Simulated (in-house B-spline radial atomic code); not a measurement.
# Ra⁵⁺: ionisation energy by several methods

How far do functionals differ on the ionisation energy of Ra⁵⁺? Each run solves Ra⁵⁺ and then the next ion ([Xe] 4f14 5d10 6s2 6p2).

Method: non-relativistic, several functionals, spin-polarised; spherical all-electron atom at the radial basis limit. Code: in-house B-spline radial atomic code version 1.

### 1 The system

```
element       : radium (Z = 88)
charge        : +5
electrons     : 83
configuration : [Xe] 4f14 5d10 6s2 6p3
nucleus       : point
```

The outer shells:

[Xe] 4f14 5d10 6s2 6p3
```
[Xe] core
4f [↑↓][↑↓][↑↓][↑↓][↑↓][↑↓][↑↓]
5d [↑↓][↑↓][↑↓][↑↓][↑↓]
6s [↑↓]
6p [↑ ][↑ ][↑ ]
```

Where spins are not typed, each open shell is filled with up spins first.

### 2 Hartree-Fock

Settings, as recorded:

```ini
Z = 88
electrons = 83.0
configuration = [Xe] 4f14 5d10 6s2 6p3
hamiltonian = nr
method = hf
spin_polarised = True
```

Main fields of the result record, rounded:

```text
{
  "status": "converged",
  "scf [iteration, energy, orbital gradient]": [
    [1, -23076.766144, 1.23],
    [2, -23086.1153301, 0.393],
    [3, -23089.0544311, 0.0894],
    [4, -23089.2024325, 0.0301],
    [5, -23089.2152547, 0.00796],
    [6, -23089.2169881, 0.00287],
    [7, -23089.2170638, 0.00047],
    [8, -23089.2170674, 5.54e-05],
    [9, -23089.2170674, 7.93e-06],
    [10, -23089.2170674, 1.27e-06],
    [11, -23089.2170674, 7.04e-08]
  ],
  "energy [hartree]": {"total": -23089.2170674, "kinetic": 23089.2170667, "nuclear": -54670.4054143, "coulomb": 8892.09259899, "exact_exchange": -400.121318842},
  "orbitals [hartree, bohr; first row names the columns]": [
    ["name", "occ", "eps", "<r>", "<r^2>", "<1/r>", "r_max", "density_at_nucleus", "spin_orbit_zeta"],
    ["1s up", 1.0, -3390.7559, 0.017189, 0.00039474, 87.442, 0.011414, 214160.0, "-"],
    ["1s down", 1.0, -3390.7477, 0.017189, 0.00039474, 87.442, 0.011414, 214160.0, "-"],
    ["2s up", 1.0, -589.54672, 0.07204, 0.0060806, 20.711, 0.061784, 23996.0, "-"],
    ["2s down", 1.0, -589.54287, 0.07204, 0.0060806, 20.711, 0.061784, 23996.0, "-"],
    ["2p up", 3.0, -568.74789, 0.060846, 0.0044792, 20.723, 0.047896, "-", 55.853],
    ["2p down", 3.0, -568.74066, 0.060847, 0.0044793, 20.723, 0.047896, "-", 55.852],
    ["3s up", 1.0, -149.66931, 0.17986, 0.036856, 8.1325, 0.16736, 5520.5, "-"],
    ["3s down", 1.0, -149.66269, 0.17986, 0.036855, 8.1325, 0.16736, 5520.3, "-"],
    ["3p up", 3.0, -139.59738, 0.17098, 0.033785, 8.0803, 0.15714, "-", 12.517],
    ["3p down", 3.0, -139.58728, 0.17098, 0.033787, 8.0799, 0.15715, "-", 12.515],
    ["3d up", 5.0, -121.02672, 0.14865, 0.02575, 8.0103, 0.12287, "-", 2.057],
    ["3d down", 5.0, -121.02219, 0.14865, 0.025749, 8.0104, 0.12287, "-", 2.057],
    ["4s up", 1.0, -39.135052, 0.38616, 0.16771, 3.6527, 0.36697, 1448.1, "-"],
    ["4s down", 1.0, -39.121098, 0.38616, 0.1677, 3.6524, 0.367, 1447.6, "-"],
    ["4p up", 3.0, -34.51595, 0.38696, 0.16958, 3.569, 0.36459, "-", 3.1543],
    ["4p down", 3.0, -34.498147, 0.38703, 0.16964, 3.568, 0.36467, "-", 3.1518],
    ["4d up", 5.0, -25.989824, 0.38598, 0.17112, 3.4047, 0.35364, "-", 0.46847],
    ["4d down", 5.0, -25.980571, 0.38594, 0.17107, 3.405, 0.35366, "-", 0.46856],
    ["5s up", 1.0, -10.032772, 0.81996, 0.74901, 1.6291, 0.77112, 329.84, "-"],
    ["5s down", 1.0, -9.9962453, 0.82067, 0.7499, 1.6262, 0.77206, 328.09, "-"],
    ["5p up", 3.0, -8.2266438, 0.86165, 0.83089, 1.5371, 0.79994, "-", 0.66375],
    ["5p down", 3.0, -8.1860563, 0.86307, 0.83305, 1.5327, 0.8016, "-", 0.65834],
    ["4f up", 7.0, -14.221295, 0.37973, 0.16901, 3.1324, 0.30512, "-", 0.090491],
    ["4f down", 7.0, -14.215017, 0.37966, 0.16895, 3.1328, 0.30511, "-", 0.090518],
    ["5d up", 5.0, -5.0621692, 0.98111, 1.0907, 1.3272, 0.8764, "-", 0.078145],
    ["5d down", 5.0, -5.0335152, 0.97358, 1.0712, 1.3354, 0.87563, "-", 0.079091],
    ["6s up", 1.0, -3.0520406, 1.7964, 3.5673, 0.70715, 1.6766, 62.88, "-"],
    ["6s down", 1.0, -2.7160197, 1.7965, 3.5792, 0.71115, 1.6668, 64.632, "-"],
    ["6p up", 3.0, -2.4460719, 1.9554, 4.2352, 0.64775, 1.8161, "-", 0.11873]
  ],
  "sum_r [bohr^k]": {"-1": 621.2546, "1": 41.73272, "2": 43.15608},
  "density_at_nucleus [bohr^-3]": 491032.6,
  "spin_density_at_nucleus [bohr^-3]": -0.013653,
  "mass_velocity [hartree]": -5139.778,
  "darwin [hartree]": 3614.461,
  "specific_mass_shift [hartree m_e]": -8760.197,
  "radius_at_0.001 [bohr]": 3.499,
  "radius_enclosing [bohr]": {"0.5": 0.3358, "0.9": 1.14, "0.99": 2.438},
  "slater [hartree]": {
    "F0(6s up,6s up)": 0.50029,
    "F0(6s up,6s down)": 0.50024,
    "F0(6s up,6p up)": 0.47816,
    "G1(6s up,6p up)": 0.33363,
    "F0(6s down,6s down)": 0.5002,
    "F0(6s down,6p up)": 0.47804,
    "F0(6p up,6p up)": 0.45961,
    "F2(6p up,6p up)": 0.25691
  },
  "ionisation_energy [hartree]": 2.43572044
}
```

Run time: 0.77 s. Hardware: 1 thread, shared host.

The run also solves the next ion with the same method; the record keeps the difference, ionisation_energy. radius_at_0.001 is where the density falls to 0.001 electrons per bohr³.

Radial density 4πr²n(r) and radial functions P(r) = rR(r):

```csv
r (bohr),4πr²n,6s down,6p up
0.00164,12.44,0.0403,0.0017
0.00254,25.47,0.0574,0.0039
0.00394,47.95,0.0779,0.0089
0.00611,79.03,0.0967,0.0194
0.00947,107.1,0.1019,0.0401
0.0147,112.9,0.0725,0.0757
0.0228,105.4,-0.0109,0.1228
0.0353,132.8,-0.1257,0.1504
0.0548,162.1,-0.1561,0.0880
0.0850,137.3,0.0308,-0.0980
0.132,155.9,0.2350,-0.2071
0.204,106.4,-0.0245,0.0571
0.317,112.8,-0.3290,0.2973
0.492,56.52,0.2064,-0.1609
0.763,32.07,0.4223,-0.4315
1.18,14.20,-0.5006,0.3267
1.83,4.773,-0.8851,0.8723
2.85,0.8108,-0.3425,0.4369
4.41,0.01024,-0.0318,0.0531
6.84,2.482e-06,-0.0004,0.0009
```

On the record's full grid the radial density has clear maxima near r = 0.012, 0.055, 0.13, 0.32 bohr.

X-ray form factor of the spherical density:

```csv
sinθ/λ (1/Å),f (electrons)
0,83.000
0.1,80.028
0.2,73.073
0.3,65.398
0.4,58.503
0.6,47.256
0.8,38.949
1,32.770
1.4,23.485
1.8,17.528
2.5,12.841
4,7.116
6,4.173
```

### 3 SCAN, a meta-GGA

The settings differ from step 2 so:

```diff
@@ -4,3 +4,3 @@
 hamiltonian = nr
-method = hf
+method = scan,scan
 spin_polarised = True
```

Main fields:

```text
{
  "status": "converged",
  "iterations": 9,
  "energy [hartree]": {"total": -23094.5072669, "kinetic": 23089.7816088, "nuclear": -54671.3482236, "coulomb": 8892.42228911, "xc": -405.362941209},
  "orbitals [hartree, bohr; first row names the columns]": [
    ["name", "occ", "eps", "<r>"],
    ["1s up", 1.0, -3370.1133, 0.01719],
    ["1s down", 1.0, -3370.1091, 0.01719],
    ["2s up", 1.0, -580.68268, 0.072039],
    ["2s down", 1.0, -580.68077, 0.072039],
    ["2p up", 3.0, -560.71715, 0.060805],
    ["2p down", 3.0, -560.71382, 0.060805],
    ["3s up", 1.0, -145.38202, 0.17998],
    ["3s down", 1.0, -145.37904, 0.17998],
    ["3p up", 3.0, -135.64857, 0.17103],
    ["3p down", 3.0, -135.64414, 0.17103],
    ["3d up", 5.0, -117.51806, 0.14866],
    ["3d down", 5.0, -117.5134, 0.14866],
    ["4s up", 1.0, -36.888265, 0.38719],
    ["4s down", 1.0, -36.884643, 0.38717],
    ["4p up", 3.0, -32.453887, 0.38806],
    ["4p down", 3.0, -32.449084, 0.38804],
    ["4d up", 5.0, -24.262456, 0.38733],
    ["4d down", 5.0, -24.256432, 0.38728],
    ["5s up", 1.0, -9.1034133, 0.81959],
    ["5s down", 1.0, -9.0944913, 0.82021],
    ["5p up", 3.0, -7.4603951, 0.86131],
    ["5p down", 3.0, -7.4510573, 0.86097],
    ["4f up", 7.0, -13.087853, 0.38056],
    ["4f down", 7.0, -13.080835, 0.38045],
    ["5d up", 5.0, -4.6512132, 0.98083],
    ["5d down", 5.0, -4.6319546, 0.97526],
    ["6s up", 1.0, -2.7562775, 1.7799],
    ["6s down", 1.0, -2.6119945, 1.7664],
    ["6p up", 3.0, -2.2689282, 1.9367]
  ],
  "sum_r [bohr^k]": {"-1": 621.2653, "1": 41.66238, "2": 42.82679},
  "ionisation_energy [hartree]": 2.46949189
}
```

It took 0.7 s on 1 thread, shared host.

Meta-GGA runs start from a PBE run whose iterations are not counted.

### 4 LDA (PW92)

The settings differ from step 3 so:

```diff
@@ -4,3 +4,3 @@
 hamiltonian = nr
-method = scan,scan
+method = lda,pw
 spin_polarised = True
```

Main fields:

```text
{
  "status": "converged",
  "iterations": 9,
  "energy [hartree]": {"total": -23083.3306334, "kinetic": 23076.683076, "nuclear": -54658.03363, "coulomb": 8892.09500662, "xc": -394.075086023},
  "orbitals [hartree, bohr; first row names the columns]": [
    ["name", "occ", "eps", "<r>"],
    ["1s up", 1.0, -3364.5832, 0.017197],
    ["1s down", 1.0, -3364.579, 0.017197],
    ["2s up", 1.0, -578.93544, 0.072103],
    ["2s down", 1.0, -578.93324, 0.072103],
    ["2p up", 3.0, -559.34963, 0.060822],
    ["2p down", 3.0, -559.34633, 0.060822],
    ["3s up", 1.0, -144.46099, 0.18025],
    ["3s down", 1.0, -144.4583, 0.18025],
    ["3p up", 3.0, -134.95251, 0.17111],
    ["3p down", 3.0, -134.94944, 0.17111],
    ["3d up", 5.0, -117.13617, 0.14856],
    ["3d down", 5.0, -117.13329, 0.14856],
    ["4s up", 1.0, -36.34827, 0.38844],
    ["4s down", 1.0, -36.343596, 0.38842],
    ["4p up", 3.0, -32.043946, 0.38886],
    ["4p down", 3.0, -32.039034, 0.38884],
    ["4d up", 5.0, -24.03079, 0.38753],
    ["4d down", 5.0, -24.025734, 0.3875],
    ["5s up", 1.0, -8.942056, 0.81957],
    ["5s down", 1.0, -8.9295625, 0.81903],
    ["5p up", 3.0, -7.3475463, 0.86109],
    ["5p down", 3.0, -7.3336903, 0.85998],
    ["4f up", 7.0, -13.00364, 0.38054],
    ["4f down", 7.0, -12.998513, 0.38048],
    ["5d up", 5.0, -4.6118041, 0.98023],
    ["5d down", 5.0, -4.5911898, 0.97599],
    ["6s up", 1.0, -2.7231746, 1.769],
    ["6s down", 1.0, -2.6376641, 1.7651],
    ["6p up", 3.0, -2.2524304, 1.9353]
  ],
  "sum_r [bohr^k]": {"-1": 621.114, "1": 41.6515, "2": 42.78351},
  "ionisation_energy [hartree]": 2.4583882
}
```

Wall time 0.34 s (1 thread, shared host).

### 5 M06-L, a meta-GGA

The settings differ from step 4 so:

```diff
@@ -4,3 +4,3 @@
 hamiltonian = nr
-method = lda,pw
+method = m06l
 spin_polarised = True
```

Main fields:

```text
{
  "status": "converged",
  "iterations": 9,
  "energy [hartree]": {"total": -23093.3476678, "kinetic": 23088.3439545, "nuclear": -54670.6732883, "coulomb": 8893.26563392, "xc": -404.283967931},
  "orbitals [hartree, bohr; first row names the columns]": [
    ["name", "occ", "eps", "<r>"],
    ["1s up", 1.0, -3369.8329, 0.017191],
    ["1s down", 1.0, -3369.8284, 0.017191],
    ["2s up", 1.0, -581.14265, 0.07205],
    ["2s down", 1.0, -581.14156, 0.07205],
    ["2p up", 3.0, -560.92633, 0.060831],
    ["2p down", 3.0, -560.92246, 0.060831],
    ["3s up", 1.0, -145.50416, 0.1799],
    ["3s down", 1.0, -145.50227, 0.17989],
    ["3p up", 3.0, -135.7516, 0.17097],
    ["3p down", 3.0, -135.74805, 0.17097],
    ["3d up", 5.0, -117.67237, 0.14861],
    ["3d down", 5.0, -117.66846, 0.14861],
    ["4s up", 1.0, -36.968655, 0.38661],
    ["4s down", 1.0, -36.966296, 0.38659],
    ["4p up", 3.0, -32.515206, 0.38755],
    ["4p down", 3.0, -32.511598, 0.38753],
    ["4d up", 5.0, -24.303628, 0.38689],
    ["4d down", 5.0, -24.298644, 0.38685],
    ["5s up", 1.0, -9.1355602, 0.82018],
    ["5s down", 1.0, -9.1202444, 0.82073],
    ["5p up", 3.0, -7.4881883, 0.86103],
    ["5p down", 3.0, -7.4739079, 0.86088],
    ["4f up", 7.0, -13.095162, 0.38028],
    ["4f down", 7.0, -13.08874, 0.38017],
    ["5d up", 5.0, -4.6672963, 0.97743],
    ["5d down", 5.0, -4.6483974, 0.97272],
    ["6s up", 1.0, -2.7174908, 1.7837],
    ["6s down", 1.0, -2.6022456, 1.797],
    ["6p up", 3.0, -2.2410095, 1.9417]
  ],
  "sum_r [bohr^k]": {"-1": 621.2577, "1": 41.6687, "2": 42.87239},
  "ionisation_energy [hartree]": 2.43601403
}
```

It took 0.71 s on 1 thread, shared host.

### 6 exchange-only LDA

The settings differ from step 5 so:

```diff
@@ -4,3 +4,3 @@
 hamiltonian = nr
-method = m06l
+method = lda,
 spin_polarised = True
```

Main fields:

```text
{
  "status": "converged",
  "iterations": 10,
  "energy [hartree]": {"total": -23074.3913553, "kinetic": 23074.3913394, "nuclear": -54653.1717195, "coulomb": 8889.45852847, "xc": -385.06950371},
  "orbitals [hartree, bohr; first row names the columns]": [
    ["name", "occ", "eps", "<r>"],
    ["1s up", 1.0, -3364.4553, 0.017197],
    ["1s down", 1.0, -3364.4511, 0.017197],
    ["2s up", 1.0, -578.8299, 0.072103],
    ["2s down", 1.0, -578.82782, 0.072103],
    ["2p up", 3.0, -559.24191, 0.060823],
    ["2p down", 3.0, -559.23872, 0.060823],
    ["3s up", 1.0, -144.36788, 0.18025],
    ["3s down", 1.0, -144.36523, 0.18025],
    ["3p up", 3.0, -134.85863, 0.17111],
    ["3p down", 3.0, -134.85561, 0.17111],
    ["3d up", 5.0, -117.04096, 0.14856],
    ["3d down", 5.0, -117.03815, 0.14856],
    ["4s up", 1.0, -36.262988, 0.38847],
    ["4s down", 1.0, -36.258215, 0.38845],
    ["4p up", 3.0, -31.958685, 0.3889],
    ["4p down", 3.0, -31.95367, 0.38887],
    ["4d up", 5.0, -23.945676, 0.38759],
    ["4d down", 5.0, -23.940514, 0.38755],
    ["5s up", 1.0, -8.8684947, 0.81996],
    ["5s down", 1.0, -8.8548134, 0.81924],
    ["5p up", 3.0, -7.274938, 0.86168],
    ["5p down", 3.0, -7.2594093, 0.86021],
    ["4f up", 7.0, -12.918942, 0.38064],
    ["4f down", 7.0, -12.913704, 0.38057],
    ["5d up", 5.0, -4.5423307, 0.98186],
    ["5d down", 5.0, -4.517793, 0.97617],
    ["6s up", 1.0, -2.6767375, 1.7763],
    ["6s down", 1.0, -2.5611596, 1.7651],
    ["6p up", 3.0, -2.2097965, 1.9454]
  ],
  "sum_r [bohr^k]": {"-1": 621.0588, "1": 41.70352, "2": 42.97632},
  "ionisation_energy [hartree]": 2.41437437
}
```

It took 0.36 s on 1 thread, shared host.

### 7 r2SCAN, a meta-GGA

The settings differ from step 6 so:

```diff
@@ -4,3 +4,3 @@
 hamiltonian = nr
-method = lda,
+method = r2scan
 spin_polarised = True
```

Main fields:

```text
{
  "status": "converged",
  "iterations": 8,
  "energy [hartree]": {"total": -23093.559815, "kinetic": 23088.8021508, "nuclear": -54669.709443, "coulomb": 8891.74662172, "xc": -404.399144523},
  "orbitals [hartree, bohr; first row names the columns]": [
    ["name", "occ", "eps", "<r>"],
    ["1s up", 1.0, -3370.1825, 0.017192],
    ["1s down", 1.0, -3370.1763, 0.017192],
    ["2s up", 1.0, -580.93866, 0.072071],
    ["2s down", 1.0, -580.93797, 0.072071],
    ["2p up", 3.0, -560.90136, 0.060826],
    ["2p down", 3.0, -560.89752, 0.060826],
    ["3s up", 1.0, -145.3344, 0.18003],
    ["3s down", 1.0, -145.33308, 0.18003],
    ["3p up", 3.0, -135.66309, 0.17101],
    ["3p down", 3.0, -135.66017, 0.17101],
    ["3d up", 5.0, -117.62875, 0.14859],
    ["3d down", 5.0, -117.62552, 0.14859],
    ["4s up", 1.0, -36.871353, 0.38727],
    ["4s down", 1.0, -36.866467, 0.38725],
    ["4p up", 3.0, -32.460782, 0.38801],
    ["4p down", 3.0, -32.45504, 0.38798],
    ["4d up", 5.0, -24.284972, 0.38719],
    ["4d down", 5.0, -24.278613, 0.38714],
    ["5s up", 1.0, -9.0977086, 0.82016],
    ["5s down", 1.0, -9.0840098, 0.82077],
    ["5p up", 3.0, -7.4609557, 0.86154],
    ["5p down", 3.0, -7.4481561, 0.86141],
    ["4f up", 7.0, -13.088566, 0.38062],
    ["4f down", 7.0, -13.081814, 0.38052],
    ["5d up", 5.0, -4.6542202, 0.98043],
    ["5d down", 5.0, -4.6356692, 0.97503],
    ["6s up", 1.0, -2.7519414, 1.7826],
    ["6s down", 1.0, -2.6014498, 1.7709],
    ["6p up", 3.0, -2.2678081, 1.9394]
  ],
  "sum_r [bohr^k]": {"-1": 621.2467, "1": 41.6764, "2": 42.87813},
  "ionisation_energy [hartree]": 2.46846081
}
```

Wall time 0.69 s (1 thread, shared host).

### 8 The ladder

| method | rung | total energy (hartree) | ΔSCF (eV) | −ε highest (eV) | ΔSCF less tabulated (eV) |
| --- | --- | --- | --- | --- | --- |
| LDA (PW92) | LDA | -23083.3306 | 66.896 | 61.292 (6p up) | +2.896 |
| exchange-only LDA | LDA | -23074.3914 | 65.698 | 60.132 (6p up) | +1.698 |
| SCAN | meta-GGA | -23094.5073 | 67.198 | 61.741 (6p up) | +3.198 |
| M06-L | meta-GGA | -23093.3477 | 66.287 | 60.981 (6p up) | +2.287 |
| r2SCAN | meta-GGA | -23093.5598 | 67.170 | 61.710 (6p up) | +3.170 |
| Hartree-Fock | Hartree-Fock | -23089.2171 | 66.279 | 66.561 (6p up) | +2.279 |

**Reading.** Tables give 64 ± 2 eV (tabulated theoretical; NIST Atomic Spectra Database) for the ionisation energy. exchange-only LDA misses by +1.698 eV, the least, and SCAN by +3.198 eV (5.0 %), the most. Mean absolute error by rung (exchange-only levels left out): LDA 2.90 eV, meta-GGA 2.89 eV, Hartree-Fock 2.28 eV. The table's own uncertainty exceeds the spread between the methods, so their order is not settled. These runs lack relativity altogether, which can outweigh the gaps between the methods, so the nearest may be so by luck. These runs leave out relativity, which matters at this nuclear charge. Open shells are averaged (over orientations, and over spins where the run is restricted), while tables refer to the lowest levels. For the semilocal functionals minus the highest level recovers only 92 % of their own ΔSCF value, a mark of self-interaction.

Members of this set that are not shown: 12 used exact exchange with fractional occupations of an open shell, which is unsound here.

Cost against accuracy (CPU time on one thread of a shared host; * marks runs that also wrote radial tables):

| method | CPU time | miss (eV) |
| --- | --- | --- |
| LDA (PW92) | 0.34 s | +2.896 |
| exchange-only LDA | 0.36 s | +1.698 |
| r2SCAN | 0.69 s | +3.170 |
| SCAN | 0.7 s | +3.198 |
| M06-L | 0.71 s | +2.287 |
| Hartree-Fock* | 0.77 s | +2.279 |
